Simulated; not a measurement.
**InSe: a line through an energy map**

How does the energy of InSe (C2/m, No. 12; 8 atoms in the cell) vary with amplitude of mode 5 (47 cm⁻¹), at amplitude of mode 4 (41 cm⁻¹) = −0.546 Å?

Computed with an electronic-structure code (DFT PBEsol, scalar-relativistic, plane waves, PAW, unless a step's input says otherwise).

4 further runs of the same task are left out: 4 set aside as unsound or not needed.

### 1 The structure to begin with

Symmetry: C2/m, No. 12, monoclinic system. The conventional cell has a = 11.752 Å, b = 4.111 Å, c = 4.562 Å, α = 90.00°, β = 110.65°, γ = 90.00°. In (site symmetry m) is surrounded by 3 Se at 2.67 to 2.70 Å and 1 In at 2.79 Å. Se (site symmetry m) is surrounded by 3 In at 2.67 to 2.70 Å.

As a file:

```
In Se
1.0
     5.87577   -2.05537   -0.00505
     5.87577    2.05537   -0.00505
    -1.60517    0.00000    4.27037
In Se
2 2
Direct
  0.88578 0.88578 0.02887
  0.11422 0.11422 0.97113
  0.65468 0.65468 0.63742
  0.34532 0.34532 0.36258
```

It is the result of an earlier relaxation at this level (volume 25.78 Å³/atom; gap on the mesh: 0.69 eV).

### 2 Plan of the line

The energy is mapped over two normal modes frozen in (zone-centre modes of the cell shown, which folds in the wave vector (0, 0, 1/2) of the primitive cell).

First coordinate, amplitude of mode 4 (41 cm⁻¹), largest displacement: 11 values from −0.546 Å. Second coordinate, amplitude of mode 5 (47 cm⁻¹), largest displacement: 11 values from −0.477 Å.

Nothing else is relaxed (the cell and all other modes fixed). Energies count from the relaxed high-symmetry cell. Points are written as (first, second).

The modes come from a phonon run on the reference cell, made beforehand.

Displacement patterns for an amplitude of 1 (Å):

```csv
atom,x1,y1,z1,x2,y2,z2
In1,0.000,1.000,0.000,0.863,0.000,-0.506
In2,0.000,-1.000,0.000,-0.863,0.000,0.506
In3,0.000,-1.000,0.000,-0.863,0.000,0.506
In4,0.000,1.000,0.000,0.863,0.000,-0.506
Se5,0.000,-0.784,0.000,-0.573,0.000,0.492
Se6,0.000,0.784,0.000,0.573,0.000,-0.492
Se7,0.000,0.784,0.000,0.573,0.000,-0.492
Se8,0.000,-0.784,0.000,-0.573,0.000,0.492
```

### 3 Grid point (−0.546 Å, −0.477 Å)

File input.yaml:

```yaml
crystal:
  lattice:
    - [0.0, -4.1107370887, 0.0]
    - [-5.8757745962, 2.0553685443, 0.0050495376]
    - [3.2103428449, 0.0, -8.5407466019]
  atoms:
    - { symbol: In, position: [0.274343451, 0.2830411124, 0.4573384406] }
    - { symbol: In, position: [-0.0459049811, 0.1738358274, 1.013787864] }
    - { symbol: In, position: [0.725656549, 0.7169588876, 0.0426615594] }
    - { symbol: In, position: [1.0459049811, 0.8261641726, 0.486212136] }
    - { symbol: Se, position: [0.2254204777, 0.6591024403, 0.208729919] }
    - { symbol: Se, position: [0.4652147662, 0.7221680475, 0.653846511] }
    - { symbol: Se, position: [0.7745795223, 0.3408975597, 0.291270081] }
    - { symbol: Se, position: [0.5347852338, 0.2778319525, 0.846153489] }
basis:
  ecutwfc: 420
kpoints:
  mp_grid: { grid: [8, 8, 4] }
hamiltonian:
  xc: pbesol
  pseudopotentials: { kind: paw, paw: { folder: soft_1 } }
scf:
  occupations: { method: gaussian, width: 0.05 }
output:
  forces: true
  stress: true
  eigenvalues: true
```

Command:

```bash
dft run input.yaml --threads 4 --pin off --max-ram 8192MiB --backend cpu --events-out ev --progress --plain --runs-dir out
```

Standard output, shortened:

```text
Warning: <dir> the record states the generating functional pbe (its physics header spells it `PBE`), which answers neither for hamiltonian.xc's functional nor for the pbesol family's — results may be inconsistent (PPs are generated against a specific XC)
[...]
Warning: RAYON_NUM_THREADS=4 ignored (pool sized by the plan → 4); use --threads N
[...]
Pseudopotentials: kind: paw
Pseudopotential: In, paw, valence charge 13, recommended cutoff 420 eV (normal), <dir>
Pseudopotential: Se, paw, valence charge 16, recommended cutoff 420 eV (normal), <dir>
Functional definition: PBEsol
[...]
Crystal: 8 atoms, lattice volume = 206.225 Å³
Basis set: ecut = 420 eV, 4031 PW (Γ), exchange–correlation on 60×90×128 points (8 copies of the dense FFT grid, shifted against one another)
Bands: 70, of which v1, the nominal top of the filled ones, is band 58 counted from 1 (57 counted from 0)
Symmetry: 2 space group operations
Space group: P-1 (ITA 2), of the structure as read, at distance tolerance 5.9e-5 Å
k-points: 132 of 256
[...]
SCF iter   1: F=—  HF=-43802.400940 eV  |F-HF|=—  |Δ(HF+E_count)|=         —  Δρ=4.09e-2  dr2=6.28e0  ethr=3.10e-3  ⟨swp⟩=6.2  Hψ=36373  notcnv=0  defer=33
[...]
SCF iter  10: F=-43800.410860 eV  HF=-43800.410860 eV  |F-HF|=7.68e-9  |Δ(HF+E_count)|=   2.16e-7  Δρ=2.60e-6  dr2=2.03e-8  ethr=8.62e-11  ⟨swp⟩=10.1  Hψ=39125  notcnv=0
[...]
SCF converged after 10 iterations
Free energy (F): -43800.410860 eV
[...]
E sigma→0 (E₀):  -43800.410860 eV
Fermi energy:    9.011726 eV
[...]
--- Forces (eV/Å), atoms counted from 1 ---
  atom   1  In     0.79614512     0.58255404    -0.44768158
  atom   2  In     0.23956415    -0.63817951     1.64394894
  atom   3  In    -0.79614512    -0.58255404     0.44768158
  atom   4  In    -0.23956415     0.63817951    -1.64394894
  atom   5  Se    -1.99031952    -1.75540305     1.68574112
  atom   6  Se    -0.11968665    -0.06251053    -0.01823275
  atom   7  Se     1.99031952     1.75540305    -1.68574112
  atom   8  Se     0.11968665     0.06251053     0.01823275
[...]
--- Stress (GPa, compression-positive) ---
        7.476841       2.781253      -0.239181
        2.781253       3.997088      -4.127602
       -0.239181      -4.127602       7.985835
  P = ⅓ Tr σ = 6.4866 GPa (64.866 kbar)
--- Band table (eV; the first three rows and the last of 132) ---
[...]
```

Wall time 27 s (4 threads of Arm Neoverse V2, shared host); peak memory 1.5 GiB.

That is 2.10 eV from the zero.

### 4 Point (−0.546 Å, −0.382 Å)

File input.yaml:

```yaml
crystal:
  lattice:
    - [0.0, -4.1107370887, 0.0]
    - [-5.8757745962, 2.0553685443, 0.0050495376]
    - [3.2103428449, 0.0, -8.5407466019]
  atoms:
    - { symbol: In, position: [0.2688831868, 0.2721205839, 0.4629833829] }
    - { symbol: In, position: [-0.0404447169, 0.1847563559, 1.0081429217] }
    - { symbol: In, position: [0.7311168132, 0.7278794161, 0.0370166171] }
    - { symbol: In, position: [1.0404447169, 0.8152436441, 0.4918570783] }
    - { symbol: Se, position: [0.2285737581, 0.665409001, 0.2032415782] }
    - { symbol: Se, position: [0.4620614858, 0.7158614868, 0.6593348518] }
    - { symbol: Se, position: [0.7714262419, 0.334590999, 0.2967584218] }
    - { symbol: Se, position: [0.5379385142, 0.2841385132, 0.8406651482] }
basis:
  ecutwfc: 420
kpoints:
  mp_grid: { grid: [8, 8, 4] }
hamiltonian:
  xc: pbesol
  pseudopotentials: { kind: paw, paw: { folder: soft_1 } }
scf:
  occupations: { method: gaussian, width: 0.05 }
output:
  forces: true
  stress: true
  eigenvalues: true
  write_density: true
  write_potential: true
  elf: true
  volumetric_format: npy
```

Command:

```bash
dft run input.yaml --threads 4 --pin off --max-ram 8192MiB --backend cpu --events-out ev --progress --plain --runs-dir out
```

Standard output:

```text
Warning: <dir> the record states the generating functional pbe (its physics header spells it `PBE`), which answers neither for hamiltonian.xc's functional nor for the pbesol family's — results may be inconsistent (PPs are generated against a specific XC)
Warning: <dir> the record states the generating functional pbe (its physics header spells it `PBE`), which answers neither for hamiltonian.xc's functional nor for the pbesol family's — results may be inconsistent (PPs are generated against a specific XC)
Warning: RAYON_NUM_THREADS=4 ignored (pool sized by the plan → 4); use --threads N
Engine: dft, aarch64-unknown-linux-gnu
Pseudopotentials: kind: paw
Pseudopotential: In, paw, valence charge 13, recommended cutoff 420 eV (normal), <dir>
Pseudopotential: Se, paw, valence charge 16, recommended cutoff 420 eV (normal), <dir>
Functional definition: PBEsol
  exchange = pbesol_x
  correlation = pbesol_c
Crystal: 8 atoms, lattice volume = 206.225 Å³
Basis set: ecut = 420 eV, 4031 PW (Γ), exchange–correlation on 60×90×128 points (8 copies of the dense FFT grid, shifted against one another)
Bands: 70, of which v1, the nominal top of the filled ones, is band 58 counted from 1 (57 counted from 0)
Symmetry: 2 space group operations
Space group: P-1 (ITA 2), of the structure as read, at distance tolerance 5.9e-5 Å
k-points: 132 of 256
Non-local potential: In, projectors of the file, l = 0: 2, l = 1: 2, l = 2: 2, l = 3: 1
Non-local potential: Se, projectors of the file, l = 0: 2, l = 1: 2, l = 2: 3, l = 3: 1
PAW form: soft (Blöchl's): semilocal exchange-correlation on the pseudo side does not see the compensation charge
PAW frozen core: In, regenerated for the run's functional, and the local potential with it (the file was generated under x = pbe(κ = 0.804, μ = 0.2195149727645171), c = pbe(β = 0.06672455060314922))
PAW frozen core: Se, regenerated for the run's functional, and the local potential with it (the file was generated under x = pbe(κ = 0.804, μ = 0.2195149727645171), c = pbe(β = 0.06672455060314922))
PAW one-centre angular grid: In, 590 points (default); XC on 64 Gauss nodes
PAW one-centre angular grid: Se, 590 points (default); XC on 64 Gauss nodes
Initial density: superposition of atomic densities (chi_scale 0.1, normalization cell, long waves kept (reshape's long-wave potential 0.08 eV rms))
Initial wavefunctions: pseudopotential atomic-orbital guess
Functional: x = pbesol(κ = 0.804, μ = 0.12345679012345678), c = pbesol(β = 0.046)
SCF iter   1: F=—  HF=-43802.898239 eV  |F-HF|=—  |Δ(HF+E_count)|=         —  Δρ=4.07e-2  dr2=5.93e0  ethr=3.10e-3  ⟨swp⟩=6.1  Hψ=35584  notcnv=0  defer=30
preconditioner: auto → Resta (q_TF=auto, 2.479 Å⁻¹)  ε∞=3.4  [insulator: Δε(μ)=0.509 eV  Ē_g=14.527 eV  σ=0.050 eV  W_gap=1.00  n_scr=56 (ndim 8)  ℏωp=22.5 eV  f_vac=0.030  D(μ)=0.00/eV (n_scr^D=0)  ε∞_Penn≈3.4]
SCF iter   2: F=—  HF=-43801.272930 eV  |F-HF|=—  |Δ(HF+E_count)|=    1.63e0  Δρ=1.74e-2  dr2=6.71e-1  ethr=3.10e-3  ⟨swp⟩=4.0  Hψ=17412  notcnv=0  defer=720
SCF iter   3: F=—  HF=-43801.006730 eV  |F-HF|=—  |Δ(HF+E_count)|=   2.66e-1  Δρ=6.27e-3  dr2=7.84e-2  ethr=5.78e-4  ⟨swp⟩=2.5  Hψ=15845  notcnv=0  defer=720
SCF iter   4: F=—  HF=-43800.984505 eV  |F-HF|=—  |Δ(HF+E_count)|=   2.22e-2  Δρ=1.54e-3  dr2=9.70e-3  ethr=6.76e-5  ⟨swp⟩=2.0  Hψ=16820  notcnv=0  defer=720
SCF iter   5: F=—  HF=-43800.983746 eV  |F-HF|=—  |Δ(HF+E_count)|=   7.59e-4  Δρ=5.85e-4  dr2=1.31e-3  ethr=8.37e-6  ⟨swp⟩=2.0  Hψ=14859  notcnv=0  defer=720
SCF iter   6: F=—  HF=-43800.983931 eV  |F-HF|=—  |Δ(HF+E_count)|=   1.86e-4  Δρ=2.54e-4  dr2=2.67e-4  ethr=1.13e-6  ⟨swp⟩=2.0  Hψ=15797  notcnv=0  defer=720
SCF iter   7: F=—  HF=-43800.983981 eV  |F-HF|=—  |Δ(HF+E_count)|=   5.00e-5  Δρ=7.35e-5  dr2=2.03e-5  ethr=2.30e-7  ⟨swp⟩=2.0  Hψ=16176  notcnv=0  defer=720
SCF iter   8: F=—  HF=-43800.983996 eV  |F-HF|=—  |Δ(HF+E_count)|=   1.50e-5  Δρ=2.35e-5  dr2=1.67e-6  ethr=1.75e-8  ⟨swp⟩=2.0  Hψ=16885  notcnv=0  defer=720
SCF iter   9: F=—  HF=-43800.983998 eV  |F-HF|=—  |Δ(HF+E_count)|=   1.96e-6  Δρ=6.65e-6  dr2=1.47e-7  ethr=1.44e-9  ⟨swp⟩=3.0  Hψ=14856  notcnv=0  defer=720
SCF iter  10: F=-43800.983999 eV  HF=-43800.983999 eV  |F-HF|=4.92e-9  |Δ(HF+E_count)|=   1.11e-7  Δρ=1.93e-6  dr2=1.26e-8  ethr=8.62e-11  ⟨swp⟩=15.3  Hψ=72969  notcnv=0
SCF 1 converged in 10 iterations: F = -43800.983999 eV  dr2 = 1.26e-8
SCF converged after 10 iterations
Free energy (F): -43800.983999 eV
Harris-Foulkes:  -43800.983999 eV  (|F-HF|=4.92e-9)
Internal energy: -43800.983999 eV  (E = F + TS)
E sigma→0 (E₀):  -43800.983999 eV
Fermi energy:    8.946135 eV
--- Per-component energies (eV) ---
  E_band       = -1680.394618
  E_kinetic    = 1324.134229
  E_local      = -15871.576543  (includes V_loc(G=0)·N_el)
  E_nonlocal   = -96.130977
  E_hartree    = 7775.087856
  E_xc         = -908.806256
  E_vxc        = -724.565931  (∫ρ·V_xc dr)
  E_paw        = -24895.091612  (= ΣΔE_a)
  E_vpaw       = -1862.429955  (= ΣTr[D̂ρ^β])
  E_aug_tail   = -0.000951  (compensation charges beyond the density's cutoff)
  E_ewald      = -11133.577166
  E_core_change = 4.977421  (= ΣΔE_core)
  E_smearing   = -0.000000  (= −TS)
  E_closure    = 0.000000  (closes the sum)
  Σ components = -43800.983999   (vs F -43800.983999, Δ=0.00e0)
--- Forces (eV/Å), atoms counted from 1 ---
  atom   1  In     0.62652045     0.54782249    -0.36243202
  atom   2  In     0.12712474    -0.51910893     1.14665301
  atom   3  In    -0.62652045    -0.54782249     0.36243202
  atom   4  In    -0.12712474     0.51910893    -1.14665301
  atom   5  Se    -1.42599961    -1.23825175     1.26405691
  atom   6  Se    -0.08826854    -0.05104571     0.01249429
  atom   7  Se     1.42599961     1.23825175    -1.26405691
  atom   8  Se     0.08826854     0.05104571    -0.01249429
  max |Σ_I F_I| component: 9.71e-17 eV/Å
--- Stress (GPa, compression-positive) ---
        5.595557       2.148810      -0.494576
        2.148810       2.998246      -3.177733
       -0.494576      -3.177733       6.247973
  P = ⅓ Tr σ = 4.9473 GPa (49.473 kbar)
--- Band table (eV; the first three rows and the last of 132) ---
  k-point 0: bands = ["-39.2025", "-39.1926", "-39.1798", "-39.1720", "-39.1705", "-39.1646", "-39.1176", "-39.1176", "-39.1149", "-39.1144", "-38.8134", "-38.8120", "-38.8090", "-38.8089", "-38.7819", "-38.7816", "-38.7662", "-38.7661", "-38.7623", "-38.7621", "-6.5553", "-6.2524", "-6.1200", "-6.1120", "-5.9859", "-5.9548", "-5.9045", "-5.8887", "-5.8623", "-5.8408", "-5.8221", "-5.8189", "-5.7953", "-5.7904", "-5.7336", "-5.7133", "-5.7096", "-5.6894", "-5.6183", "-5.5897", "-5.5260", "-4.1615", "-4.1462", "-3.2169", "1.5281", "2.4306", "3.5849", "4.4504", "4.7185", "5.2794", "5.7396", "6.0016", "6.2485", "6.5019", "6.7345", "6.9926", "7.2752", "8.6122", "9.3335", "10.7950", "10.8763", "11.6704", "11.9776", "11.9891", "12.6059", "12.9258", "13.8541", "14.2531", "14.4280", "14.5188"]
  k-point 1: bands = ["-39.2025", "-39.1926", "-39.1798", "-39.1720", "-39.1705", "-39.1646", "-39.1176", "-39.1176", "-39.1148", "-39.1144", "-38.8134", "-38.8120", "-38.8090", "-38.8089", "-38.7819", "-38.7816", "-38.7662", "-38.7661", "-38.7623", "-38.7621", "-6.5573", "-6.2522", "-6.1204", "-6.1092", "-5.9823", "-5.9566", "-5.9060", "-5.8894", "-5.8623", "-5.8421", "-5.8220", "-5.8191", "-5.7957", "-5.7893", "-5.7250", "-5.7135", "-5.7078", "-5.6898", "-5.6012", "-5.5916", "-5.5147", "-4.4993", "-3.7786", "-3.2792", "1.6563", "2.4394", "3.5698", "4.0435", "4.4882", "5.5267", "5.5587", "5.9109", "6.4681", "6.5614", "6.9148", "7.1625", "7.7188", "8.3368", "9.6485", "10.2206", "10.7922", "11.2284", "12.0963", "12.2486", "12.6850", "13.0260", "13.7147", "14.2237", "14.4072", "14.7423"]
  k-point 2: bands = ["-39.2025", "-39.1926", "-39.1798", "-39.1720", "-39.1705", "-39.1646", "-39.1176", "-39.1176", "-39.1149", "-39.1144", "-38.8134", "-38.8120", "-38.8090", "-38.8090", "-38.7819", "-38.7816", "-38.7662", "-38.7661", "-38.7623", "-38.7621", "-6.5592", "-6.2520", "-6.1205", "-6.1069", "-5.9792", "-5.9585", "-5.9071", "-5.8899", "-5.8621", "-5.8428", "-5.8216", "-5.8194", "-5.7958", "-5.7889", "-5.7200", "-5.7136", "-5.7051", "-5.6902", "-5.5962", "-5.5804", "-5.4967", "-4.6543", "-3.5004", "-3.4407", "1.8469", "2.3805", "3.4908", "3.7819", "4.5459", "5.0166", "5.7206", "5.8435", "6.8126", "6.8801", "6.9524", "7.2200", "8.0880", "8.2111", "9.8110", "9.9231", "10.5661", "10.8031", "12.1618", "12.2967", "12.7617", "13.4559", "13.5966", "14.0367", "14.4469", "14.5635"]
  k-point 131: bands = ["-39.2024", "-39.1927", "-39.1798", "-39.1720", "-39.1704", "-39.1645", "-39.1177", "-39.1175", "-39.1148", "-39.1144", "-38.8134", "-38.8119", "-38.8091", "-38.8089", "-38.7820", "-38.7815", "-38.7661", "-38.7661", "-38.7623", "-38.7621", "-6.5781", "-6.3062", "-6.1888", "-6.1762", "-6.0869", "-6.0126", "-5.9331", "-5.9305", "-5.8672", "-5.8397", "-5.8259", "-5.8195", "-5.7883", "-5.7775", "-5.7366", "-5.7292", "-5.6695", "-5.6655", "-5.5203", "-5.5190", "-4.7149", "-3.7489", "-3.5320", "-3.2951", "1.2874", "2.4078", "2.7663", "2.8115", "4.3874", "4.6935", "4.7857", "5.3230", "5.8375", "6.7827", "6.8807", "6.8931", "7.2506", "7.6003", "9.7651", "10.2514", "11.0868", "11.2569", "11.4082", "12.0660", "13.2675", "13.4948", "13.8313", "14.0455", "14.3424", "14.9846"]
```

It took 36 s on 4 threads of Arm Neoverse V2, shared host; peak memory 1.4 GiB.

Density in a lattice plane of the grid's cell (edges 4.11 and 9.12 Å, at 0.272 of the third edge), which holds In and Se.

Values in e/Å³, 12 rows by 6 columns:
```
 0.31  0.23  0.49  1.14  0.75  0.33
 0.05  0.14  0.85 38.63  2.95  0.28
 0.03  0.06  0.33  0.93  0.57  0.12
 0.02  0.04  0.08  0.10  0.07  0.03
 0.07  0.25  0.30  0.09  0.03  0.02
 0.25  4.32  5.97  0.49  0.07  0.05
 0.31  3.54  4.90  0.51  0.27  0.24
 0.38  0.22  0.26  0.48  1.87  1.69
 0.34  0.07  0.08  0.41  3.48  2.93
 0.23  0.09  0.05  0.12  0.38  0.43
 2.31  0.54  0.08  0.04  0.10  0.53
 4.40  0.98  0.17  0.13  0.19  0.97
```
Columns run along the first of these edges and rows up along the second, over one cell in 6 and 12 even steps from the bottom left corner. Atoms in the plane (fractional): In at (0.27, 0.46), Se at (0.54, 0.84).

ELF in the same plane.

Values, 12 rows by 6 columns:
```
0.20 0.25 0.76 0.71 0.77 0.42
0.11 0.44 0.80 0.15 0.63 0.68
0.03 0.22 0.76 0.83 0.84 0.60
0.03 0.07 0.13 0.34 0.41 0.08
0.24 0.26 0.24 0.18 0.05 0.04
0.23 0.10 0.03 0.27 0.17 0.12
0.21 0.14 0.07 0.25 0.59 0.58
0.70 0.19 0.22 0.69 0.66 0.72
0.68 0.12 0.18 0.75 0.63 0.68
0.21 0.12 0.06 0.48 0.77 0.60
0.20 0.25 0.14 0.06 0.14 0.21
0.09 0.23 0.27 0.46 0.36 0.22
```
Columns run along the first of these edges and rows up along the second, over one cell in 6 and 12 even steps from the bottom left corner. Atoms in the plane (fractional): In at (0.27, 0.46), Se at (0.54, 0.84).

Both are smooth fields of the valence electrons: close to the nuclei they are not physical.

Maxima of ELF outside the ion cores: 0.86 beside Se, off the lines to its neighbours, 0.9 Å from Se; 0.82 in the shell around Se, 0.9 Å from Se; 0.82 on the Se–In line, 0.9 Å from Se.

That is 1.53 eV from the zero.

(Part 1 of 2 ends here.)
